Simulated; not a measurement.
# C₈H₁₀: single points with varied inputs

How do the results and run time of C₈H₁₀ respond when the settings are drawn wide?

The runs use an electronic-structure code, Gaussian basis; the settings change from run to run.

## Step 1: The geometry

The structure was relaxed beforehand with PBE0-D4 in a triple-zeta def2 set.

18 atoms, charge 0, spin multiplicity 1.

Atoms are counted from 1 here; the program's logs count them from 0.

Bond lengths: C1–C2 1.331 Å, C1–H9 1.084 Å, C1–H10 1.083 Å, C2–C3 1.460 Å, C2–H11 1.088 Å, C3–C4 1.336 Å, C3–C5 1.488 Å, C4–H12 1.083 Å, C4–H13 1.085 Å, C5–C6 1.336 Å, C5–C7 1.460 Å, C6–H14 1.083 Å, C6–H15 1.085 Å, C7–C8 1.331 Å, C7–H16 1.088 Å, C8–H17 1.084 Å, C8–H18 1.083 Å. Angles: C2–C1–H9 121.6°, C2–C1–H10 121.1°, H9–C1–H10 117.3°, C1–C2–C3 125.5°, C1–C2–H11 119.4°, C3–C2–H11 115.1°, C2–C3–C4 120.5°, C2–C3–C5 119.2°, C4–C3–C5 120.3°, C3–C4–H12 121.4°, C3–C4–H13 120.9°, H12–C4–H13 117.6°, C3–C5–C6 120.3°, C3–C5–C7 119.2°, C6–C5–C7 120.5°, C5–C6–H14 121.4°, C5–C6–H15 120.9°, H14–C6–H15 117.6° and more.

## Step 2: PBE0/6-31++G**

Options: D4 dispersion, the search for lower states set to full.

in.yaml

```yaml
crystal:
  periodic: [false, false, false]
  atoms:
    - {symbol: C, position_ang: [0.704447, 1.373363, -1.657324]}
    - {symbol: C, position_ang: [1.374391, 0.762127, -0.683712]}
    - {symbol: C, position_ang: [0.776075, 0.127287, 0.486927]}
    - {symbol: C, position_ang: [1.547656, -0.372425, 1.456226]}
    - {symbol: C, position_ang: [-0.706211, 0.056055, 0.594769]}
    - {symbol: C, position_ang: [-1.360851, 0.862205, 1.435096]}
    - {symbol: C, position_ang: [-1.432706, -0.914786, -0.218313]}
    - {symbol: C, position_ang: [-0.876955, -1.826003, -1.012791]}
    - {symbol: H, position_ang: [-0.378108, 1.429924, -1.652641]}
    - {symbol: H, position_ang: [1.222741, 1.834659, -2.488919]}
    - {symbol: H, position_ang: [2.460818, 0.728858, -0.722565]}
    - {symbol: H, position_ang: [1.119521, -0.846092, 2.330900]}
    - {symbol: H, position_ang: [2.629354, -0.319551, 1.391100]}
    - {symbol: H, position_ang: [-0.836817, 1.587392, 2.045159]}
    - {symbol: H, position_ang: [-2.440828, 0.813991, 1.526729]}
    - {symbol: H, position_ang: [-2.515949, -0.872710, -0.130149]}
    - {symbol: H, position_ang: [0.198734, -1.900954, -1.125022]}
    - {symbol: H, position_ang: [-1.485312, -2.523339, -1.575470]}
basis:
  gaussian: {orbitals: "6-31++G**"}
hamiltonian: {xc: {name: PBE0}, dispersion: d4}
scf: {lower_state_search: full}
```

Started as:

```console
$ dft run in.yaml --threads 2 --pin off --events-out ev --progress --plain --max-ram 32768MiB --backend cpu
```

Output:

```text
Functional definition: PBE0
  name "PBE0"
  cite "Adamo & Barone, J. Chem. Phys. 110, 6158 (1999) doi:10.1063/1.478522"
  cite "Perdew, Burke & Ernzerhof, Phys. Rev. Lett. 77, 3865 (1996) doi:10.1103/PhysRevLett.77.3865"
  parent pbe
  parameter a = 0.25
  parameter kappa = 0.804
  parameter beta = 0.06672455060314922
  exchange = (1 - a)*pbe_x(kappa = kappa, mu = beta*pi^2/3) + a*exact_x
  correlation = pbe_c(beta = beta)
2236 factors; their error is unknown
mean field evaluation 1: about -8432.0427 eV, gradient 7.5e1 eV
mean field evaluation 2: about -8426.6290 eV, gradient 8.6e1 eV
mean field evaluation 4: about -8446.9898 eV, gradient 6.2e0 eV
mean field evaluation 8: about -8447.0731 eV, gradient 1.2e-1 eV
mean field evaluation 16: about -8446.9827 eV, gradient 8.5e-5 eV
mean field -8446.98271208 eV, -310.4208890984 hartree, gradient 3.6e-5 eV, S^2 0.000000; 0 other end points of the search recorded, 0 dependent functions left out
reference -8446.98279723 eV, -310.4208922277 hartree; 29, 29 occupied and 183, 183 virtual orbitals, 2236 factors
Total energy: -8447.39988518 eV, -310.4362199272 hartree
```

It took 7 s on 2 threads of AMD EPYC 7R13, shared host; peak memory 0.56 GiB.

## Step 3: wPBEh/def2-mTZVPP

This run has high accuracy.

Changes to in.yaml since step 2:

```diff
@@ -22,4 +22,5 @@
 basis:
-  gaussian: {orbitals: "6-31++G**"}
-hamiltonian: {xc: {name: PBE0}, dispersion: d4}
-scf: {lower_state_search: full}
+  gaussian: {orbitals: def2-mTZVPP}
+hamiltonian: {xc: {name: wPBEh}}
+accuracy: high
+output: {forces: true}
```

The command is unchanged.

Output (excerpt; [...] marks lines left out):

```text
Functional definition: wPBEh
  name "wPBEh"
  cite "Heyd, Scuseria & Ernzerhof, J. Chem. Phys. 118, 8207 (2003) doi:10.1063/1.1564060"
  cite "Krukau, Vydrov, Izmaylov & Scuseria, J. Chem. Phys. 125, 224106 (2006) doi:10.1063/1.2404663"
  cite "Heyd & Scuseria, J. Chem. Phys. 120, 7274 (2004) doi:10.1063/1.1668634"
  cite "Ernzerhof & Perdew, J. Chem. Phys. 109, 3313 (1998) doi:10.1063/1.476928"
  cite "Perdew, Burke & Ernzerhof, Phys. Rev. Lett. 77, 3865 (1996) doi:10.1103/PhysRevLett.77.3865"
  parent pbe
[...]
4609 factors; integrals over basis functions are off by at most 6.2e-8 eV
141 factors; integrals over basis functions are off by at most 2.2e-9 eV
[...]
mean field -8449.73936840 eV, -310.5221943498 hartree, gradient 4.2e-8 eV, S^2 0.000000; 0 other end points of the search recorded, 0 dependent functions left out
[...]
Atom 8 at    -0.378108     1.429924    -1.652641 Å, force    -0.017076     0.006284    -0.008373 eV/Å
Atom 9 at     1.222741     1.834659    -2.488919 Å, force     0.003571     0.007621    -0.012692 eV/Å
Atom 10 at     2.460818     0.728858    -0.722565 Å, force     0.015264     0.005239    -0.006305 eV/Å
Atom 11 at     1.119521    -0.846092     2.330900 Å, force     0.003175    -0.009989     0.018772 eV/Å
Atom 12 at     2.629354    -0.319551     1.391100 Å, force     0.017846    -0.004310     0.013206 eV/Å
Atom 13 at    -0.836817     1.587392     2.045159 Å, force    -0.000421     0.015726     0.015087 eV/Å
Atom 14 at    -2.440828     0.813991     1.526729 Å, force    -0.016726     0.008184     0.013213 eV/Å
Atom 15 at    -2.515949    -0.872710    -0.130149 Å, force    -0.015474    -0.007049    -0.001961 eV/Å
Atom 16 at     0.198734    -1.900954    -1.125022 Å, force     0.013197    -0.009455    -0.007206 eV/Å
Atom 17 at    -1.485312    -2.523339    -1.575470 Å, force    -0.004620    -0.011536    -0.008618 eV/Å
Dipole moment:    -0.000834    -0.002098    -0.012843 e Å
```

It took 31 s on 2 threads of AMD EPYC 7R13, shared host; peak memory 1.5 GiB.

Largest force 0.063 eV/Å, dipole 0.06 D.

## Step 4: PBE0/cc-pVTZ

Changes to in.yaml since step 3:

```diff
@@ -22,5 +22,4 @@
 basis:
-  gaussian: {orbitals: def2-mTZVPP}
-hamiltonian: {xc: {name: wPBEh}}
-accuracy: high
+  gaussian: {orbitals: cc-pVTZ}
+hamiltonian: {xc: {name: PBE0}}
 output: {forces: true}
```

Started as:

```console
$ dft run in.yaml --threads 2 --pin off --events-out ev --progress --plain --max-ram 32768MiB --backend cuda --devices 0, --max-vram 18GiB
```

Output (excerpt; [...] marks lines left out):

```text
Functional definition: PBE0
  name "PBE0"
  cite "Adamo & Barone, J. Chem. Phys. 110, 6158 (1999) doi:10.1063/1.478522"
  cite "Perdew, Burke & Ernzerhof, Phys. Rev. Lett. 77, 3865 (1996) doi:10.1103/PhysRevLett.77.3865"
  parent pbe
[...]
1984 factors; their error is unknown
[...]
mean field -8449.17337858 eV, -310.5013946073 hartree, gradient 2.5e-5 eV, S^2 0.000000; 0 other end points of the search recorded, 0 dependent functions left out
[...]
reference -8449.17341262 eV, -310.5013958583 hartree; 29, 29 occupied and 351, 351 virtual orbitals, 1984 factors
Total energy: -8449.17341262 eV, -310.5013958583 hartree
Atom 0 at     0.704447     1.373363    -1.657324 Å, force     0.004780     0.021125    -0.029514 eV/Å
Atom 1 at     1.374391     0.762127    -0.683712 Å, force     0.032786     0.016195    -0.016791 eV/Å
[...]
Atom 8 at    -0.378108     1.429924    -1.652641 Å, force     0.022830     0.004678    -0.004135 eV/Å
Atom 9 at     1.222741     1.834659    -2.488919 Å, force    -0.006570    -0.006383     0.012340 eV/Å
Atom 10 at     2.460818     0.728858    -0.722565 Å, force    -0.019351     0.004129    -0.001544 eV/Å
Atom 11 at     1.119521    -0.846092     2.330900 Å, force     0.009985     0.007422    -0.011644 eV/Å
Atom 12 at     2.629354    -0.319551     1.391100 Å, force    -0.015079    -0.000827     0.001482 eV/Å
Atom 13 at    -0.836817     1.587392     2.045159 Å, force    -0.010618    -0.010551    -0.006832 eV/Å
Atom 14 at    -2.440828     0.813991     1.526729 Å, force     0.014544     0.000361    -0.000741 eV/Å
Atom 15 at    -2.515949    -0.872710    -0.130149 Å, force     0.019431    -0.005187    -0.002186 eV/Å
Atom 16 at     0.198734    -1.900954    -1.125022 Å, force    -0.025859    -0.005693     0.001213 eV/Å
Atom 17 at    -1.485312    -2.523339    -1.575470 Å, force     0.008273     0.009686     0.008958 eV/Å
Dipole moment:    -0.000684    -0.001704    -0.010458 e Å
```

Wall time 13 s (1 × H100 (card shared with other runs) with 2 threads of AMD EPYC 7R13, shared host); peak host memory 0.93 GiB.

Largest force 0.040 eV/Å, dipole 0.05 D.

## Step 5: PBE0-DH/def2-mTZVPP

Options: charge -1, multiplicity 2.

Changes to in.yaml since step 4:

```diff
@@ -22,4 +22,5 @@
 basis:
-  gaussian: {orbitals: cc-pVTZ}
-hamiltonian: {xc: {name: PBE0}}
-output: {forces: true}
+  gaussian: {orbitals: def2-mTZVPP}
+total_charge: -1
+magnetization: {spin_polarized: true, initial_magnetization: 1}
+hamiltonian: {xc: {name: PBE0-DH}}
```

Started as:

```console
$ dft run in.yaml --threads 2 --pin off --events-out ev --progress --plain --max-ram 32768MiB --backend cpu
```

Output (excerpt; [...] marks lines left out):

```text
Functional definition: PBE0-DH
  name "PBE0-DH"
  cite "Brémond & Adamo, J. Chem. Phys. 135, 024106 (2011) doi:10.1063/1.3604569"
  cite "Perdew, Burke & Ernzerhof, Phys. Rev. Lett. 77, 3865 (1996) doi:10.1103/PhysRevLett.77.3865"
[...]
1883 factors; integrals over basis functions are off by at most 1.4e-3 eV
[...]
mean field -8442.74896304 eV, -310.2653016911 hartree, gradient 1.6e-7 eV, S^2 0.771874; 8 other end points of the search recorded, 0 dependent functions left out
8 core orbitals not correlated: weight in the atoms' cores, before any rotation towards them, 1.000 or more for the frozen orbitals, at most 0.000 for the correlated occupied ones
reference -8442.74898698 eV, -310.2653025706 hartree; 22, 21 occupied and 172, 173 virtual orbitals, 1883 factors
second order -38.57128295 eV of doubles, -0.00000000 eV of singles
Total energy: -8447.57039735 eV, -310.4424861336 hartree
```

Run time: 1.7 min. Hardware: 2 threads of AMD EPYC 7R13, shared host; peak memory 0.83 GiB.

⟨S²⟩ 0.772.

## Step 6: B3LYP5/pcseg-2

Set apart from the defaults: charge +1, multiplicity 2, finite nuclei.

Changes to in.yaml since step 5:

```diff
@@ -22,5 +22,6 @@
 basis:
-  gaussian: {orbitals: def2-mTZVPP}
-total_charge: -1
+  gaussian: {orbitals: pcseg-2, nuclear_model: gaussian}
+total_charge: 1
 magnetization: {spin_polarized: true, initial_magnetization: 1}
-hamiltonian: {xc: {name: PBE0-DH}}
+hamiltonian: {xc: {name: B3LYP5}}
+output: {forces: true}
```

Started as:

```console
$ dft run in.yaml --threads 2 --pin off --events-out ev --progress --plain --max-ram 32768MiB --backend cuda --devices 0, --max-vram 18GiB
```

Output (excerpt; [...] marks lines left out):

```text
Functional definition: B3LYP5
  name "B3LYP5"
  cite "Stephens, Devlin, Chabalowski & Frisch, J. Phys. Chem. 98, 11623 (1994) doi:10.1021/j100096a001"
  cite "Becke, Phys. Rev. A 38, 3098 (1988) doi:10.1103/PhysRevA.38.3098"
  cite "Lee, Yang & Parr, Phys. Rev. B 37, 785 (1988) doi:10.1103/PhysRevB.37.785"
  cite "Vosko, Wilk & Nusair, Can. J. Phys. 58, 1200 (1980) doi:10.1139/p80-159"
[...]
1800 factors; their error is unknown
[...]
mean field -8446.38760771 eV, -310.3990194160 hartree, gradient 4.8e-5 eV, S^2 0.758245; 3 other end points of the search recorded, 0 dependent functions left out
[...]
reference -8446.38794038 eV, -310.3990316417 hartree; 29, 28 occupied and 351, 352 virtual orbitals, 1800 factors
Total energy: -8446.38794038 eV, -310.3990316417 hartree
Atom 0 at     0.704447     1.373363    -1.657324 Å, force    -0.953357     0.589431    -1.113745 eV/Å
[...]
Atom 8 at    -0.378108     1.429924    -1.652641 Å, force     0.086623     0.089867    -0.049571 eV/Å
Atom 9 at     1.222741     1.834659    -2.488919 Å, force    -0.059990    -0.045579     0.025535 eV/Å
Atom 10 at     2.460818     0.728858    -0.722565 Å, force    -0.086067     0.097684     0.051892 eV/Å
Atom 11 at     1.119521    -0.846092     2.330900 Å, force     0.080643    -0.020178    -0.044775 eV/Å
Atom 12 at     2.629354    -0.319551     1.391100 Å, force    -0.084690     0.076995     0.105410 eV/Å
Atom 13 at    -0.836817     1.587392     2.045159 Å, force    -0.085425     0.006065    -0.038022 eV/Å
Atom 14 at    -2.440828     0.813991     1.526729 Å, force     0.098256    -0.040623     0.113447 eV/Å
Atom 15 at    -2.515949    -0.872710    -0.130149 Å, force     0.094203    -0.077425     0.070257 eV/Å
Atom 16 at     0.198734    -1.900954    -1.125022 Å, force    -0.093003    -0.099674    -0.005480 eV/Å
Atom 17 at    -1.485312    -2.523339    -1.575470 Å, force     0.062106     0.049714     0.001987 eV/Å
Dipole moment:    -0.005115    -0.013308    -0.078951 e Å
```

Wall time 17 s (1 × H100 (card shared with other runs) with 2 threads of AMD EPYC 7R13, shared host); peak host memory 0.98 GiB.

Largest force 2.048 eV/Å, ⟨S²⟩ 0.758.

[end of part 1 of 2]
